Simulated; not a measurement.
# GeSb4Te7: H on a Te site

Aim: put H on a Te site into a supercell of GeSb4Te7 (P-3m1 host), relax it, and see where its spin, its levels and any extra charge sit.

Method: DFT PBE, scalar-relativistic, plane waves, PAW.

## 1. The structure to begin with

The structure is trigonal, space group P-3m1 (No. 164). The conventional cell has a = 4.289 Å, b = 4.289 Å, c = 24.638 Å, α = 90.00°, β = 90.00°, γ = 120.00°. Around Ge (site symmetry -3m) lie 6 Te at 3.00 Å. Sb (site symmetry 3m) has 6 Te at 3.01 to 3.18 Å in its first shell of neighbours. Sb (site symmetry 3m) is surrounded by 6 Te at 3.00 to 3.19 Å. Te (site symmetry 3m) is surrounded by 3 Sb at 3.01 Å. Te (site symmetry 3m) has 3 Sb at 3.00 Å in its first shell of neighbours. Around Te (site symmetry 3m) lie 3 Ge at 3.00 Å and 3 Sb at 3.19 Å. Te (site symmetry -3m) is surrounded by 6 Sb at 3.18 Å.

As a file:

```xyz
48
Lattice="8.5786 0.0000 0.0000 -4.2893 7.4293 0.0000 0.0000 0.0000 24.6378" Properties=species:S:1:pos:R:3 pbc="T T T"
Ge    0.0000    0.0000   12.3189
Ge   -2.1446    3.7146   12.3189
Ge    4.2893    0.0000   12.3189
Ge    2.1447    3.7146   12.3189
Sb    2.1446    1.2382   22.6396
Sb    0.0000    4.9529   22.6396
Sb    6.4339    1.2382   22.6396
Sb    4.2893    4.9529   22.6396
Sb    0.0000    2.4764    8.6171
Sb   -2.1446    6.1911    8.6171
Sb    4.2893    2.4764    8.6171
Sb    2.1447    6.1911    8.6171
Sb    0.0000    2.4764    1.9981
Sb   -2.1446    6.1911    1.9981
Sb    4.2893    2.4764    1.9981
Sb    2.1447    6.1911    1.9981
Sb    2.1446    1.2382   16.0207
Sb    0.0000    4.9529   16.0207
Sb    6.4339    1.2382   16.0207
Sb    4.2893    4.9529   16.0207
Te    0.0000    2.4764   20.9355
Te   -2.1446    6.1911   20.9355
Te    4.2893    2.4764   20.9355
Te    2.1447    6.1911   20.9355
Te    2.1446    1.2382    3.7023
Te    0.0000    4.9529    3.7023
Te    6.4339    1.2382    3.7023
Te    4.2893    4.9529    3.7023
Te    0.0000    0.0000   17.7140
Te   -2.1446    3.7146   17.7140
Te    4.2893    0.0000   17.7140
Te    2.1447    3.7146   17.7140
Te    2.1446    1.2382   10.6286
Te    0.0000    4.9529   10.6286
Te    6.4339    1.2382   10.6286
Te    4.2893    4.9529   10.6286
Te    0.0000    2.4764   14.0092
Te   -2.1446    6.1911   14.0092
Te    4.2893    2.4764   14.0092
Te    2.1447    6.1911   14.0092
Te    0.0000    0.0000    0.0000
Te   -2.1446    3.7146    0.0000
Te    4.2893    0.0000    0.0000
Te    2.1447    3.7146    0.0000
Te    0.0000    0.0000    6.9238
Te   -2.1446    3.7146    6.9238
Te    4.2893    0.0000    6.9238
Te    2.1447    3.7146    6.9238
```

The runs take a perfect supercell of 48 atoms; the defect goes to fractional position (0.167, 0.333, 0.850).

## 2. The perfect supercell

The input, input.yaml:

```yaml
crystal:
  lattice:
    - [8.578601, 0.0, 0.0]
    - [-4.2893, 7.429286, 0.0]
    - [0.0, 0.0, 24.637778]
  atoms:
    - { symbol: Ge, position: [0.0, 0.0, 0.5] }
    - { symbol: Ge, position: [0.0, 0.5, 0.5] }
    - { symbol: Ge, position: [0.5, 0.0, 0.5] }
    - { symbol: Ge, position: [0.5, 0.5, 0.5] }
    - { symbol: Sb, position: [0.333333, 0.166667, 0.918899] }
    - { symbol: Sb, position: [0.333333, 0.666667, 0.918899] }
    - { symbol: Sb, position: [0.833333, 0.166667, 0.918899] }
    - { symbol: Sb, position: [0.833333, 0.666667, 0.918899] }
    - { symbol: Sb, position: [0.166667, 0.333333, 0.349752] }
    - { symbol: Sb, position: [0.166667, 0.833333, 0.349752] }
    - { symbol: Sb, position: [0.666667, 0.333333, 0.349752] }
    - { symbol: Sb, position: [0.666667, 0.833333, 0.349752] }
    - { symbol: Sb, position: [0.166667, 0.333333, 0.081101] }
    - { symbol: Sb, position: [0.166667, 0.833333, 0.081101] }
    - { symbol: Sb, position: [0.666667, 0.333333, 0.081101] }
    - { symbol: Sb, position: [0.666667, 0.833333, 0.081101] }
    - { symbol: Sb, position: [0.333333, 0.166667, 0.650248] }
    - { symbol: Sb, position: [0.333333, 0.666667, 0.650248] }
    - { symbol: Sb, position: [0.833333, 0.166667, 0.650248] }
    - { symbol: Sb, position: [0.833333, 0.666667, 0.650248] }
    - { symbol: Te, position: [0.166667, 0.333333, 0.849732] }
    - { symbol: Te, position: [0.166667, 0.833333, 0.849732] }
    - { symbol: Te, position: [0.666667, 0.333333, 0.849732] }
    - { symbol: Te, position: [0.666667, 0.833333, 0.849732] }
    - { symbol: Te, position: [0.333333, 0.166667, 0.150268] }
    - { symbol: Te, position: [0.333333, 0.666667, 0.150268] }
    - { symbol: Te, position: [0.833333, 0.166667, 0.150268] }
    - { symbol: Te, position: [0.833333, 0.666667, 0.150268] }
    - { symbol: Te, position: [0.0, 0.0, 0.718978] }
    - { symbol: Te, position: [0.0, 0.5, 0.718978] }
    - { symbol: Te, position: [0.5, 0.0, 0.718978] }
    - { symbol: Te, position: [0.5, 0.5, 0.718978] }
    - { symbol: Te, position: [0.333333, 0.166667, 0.431394] }
    - { symbol: Te, position: [0.333333, 0.666667, 0.431394] }
    - { symbol: Te, position: [0.833333, 0.166667, 0.431394] }
    - { symbol: Te, position: [0.833333, 0.666667, 0.431394] }
    - { symbol: Te, position: [0.166667, 0.333333, 0.568606] }
    - { symbol: Te, position: [0.166667, 0.833333, 0.568606] }
    - { symbol: Te, position: [0.666667, 0.333333, 0.568606] }
    - { symbol: Te, position: [0.666667, 0.833333, 0.568606] }
    - { symbol: Te, position: [0.0, 0.0, 0.0] }
    - { symbol: Te, position: [0.0, 0.5, 0.0] }
    - { symbol: Te, position: [0.5, 0.0, 0.0] }
    - { symbol: Te, position: [0.5, 0.5, 0.0] }
    - { symbol: Te, position: [0.0, 0.0, 0.281022] }
    - { symbol: Te, position: [0.0, 0.5, 0.281022] }
    - { symbol: Te, position: [0.5, 0.0, 0.281022] }
    - { symbol: Te, position: [0.5, 0.5, 0.281022] }
basis:
  ecutwfc: 420
  fft_grid_basis: typed
kpoints:
  mp_grid: { grid: [3, 3, 1] }
hamiltonian:
  xc: pbe
  pseudopotentials: { kind: paw }
scf:
  occupations: { method: gaussian, width: 0.05 }
output:
  forces: true
  stress: false
  eigenvalues: true
  bader: false
  write_density: true
  volumetric_format: npy
```

Launch:

```console
$ dft run input.yaml --threads 8 --pin off --max-ram 16384MiB --backend cpu --events-out ev --progress --plain --runs-dir out
```

The program printed, cut to the lines that bear on the results:

```text
Warning: the atoms were moved onto the symmetric positions of the space group found under crystal.symmetry.tolerance 1.0e-5 (fractional; no operation is sought that the atoms, as they stand in a round, miss by more than twice it, and no atom is moved by as much as it), and the run uses [...]
Warning: RAYON_NUM_THREADS=8 ignored (pool sized by the plan → 8); use --threads N
[...]
Pseudopotentials: kind: paw
Pseudopotential: Ge, paw, valence charge 14, recommended cutoff 420 eV (normal), Ge.paw
Pseudopotential: Sb, paw, valence charge 15, recommended cutoff 420 eV (normal), Sb.paw
Pseudopotential: Te, paw, valence charge 16, recommended cutoff 420 eV (normal), Te.paw
Functional definition: PBE
[...]
Crystal: 48 atoms, lattice volume = 1570.237 Å³
[...]
k-points: 3 of 9
[...]
SCF iter   1: F=—  HF=-316376.566878 eV  |F-HF|=—  |Δ(HF+E_count)|=         —  Δρ=1.16e-3  dr2=8.98e-2  ethr=1.77e-3  ⟨swp⟩=6.0  Hψ=5069  notcnv=0  defer=39
[...]
SCF iter   9: F=-316376.541382 eV  HF=-316376.541382 eV  |F-HF|=8.59e-8  |Δ(HF+E_count)|=   6.10e-7  Δρ=2.21e-6  dr2=9.39e-8  ethr=1.34e-11  ⟨swp⟩=9.7  Hψ=6469  notcnv=0
[...]
SCF converged after 9 iterations
Free energy (F): -316376.541382 eV
[...]
E sigma→0 (E₀):  -316376.541382 eV
Fermi energy:    8.816667 eV
[...]
--- Forces (eV/Å), atoms counted from 1 ---
  atom   1  Ge     0.00000000     0.00000000     0.00000000
  atom   2  Ge     0.00000000    -0.00000000     0.00000000
  atom   3  Ge     0.00000000     0.00000000     0.00000000
  atom   4  Ge    -0.00000000     0.00000000     0.00000000
  atom   5  Sb    -0.00000000     0.00000000     0.08720635
  atom   6  Sb    -0.00000000     0.00000000     0.08720635
  atom   7  Sb    -0.00000000     0.00000000     0.08720635
  atom   8  Sb    -0.00000000     0.00000000     0.08720635
[...]
--- Band table (eV) ---
[...]
```

It took 53 s on 8 threads of Arm Neoverse N1, shared host; peak memory 8.7 GiB.

[end of part 1 of 4]
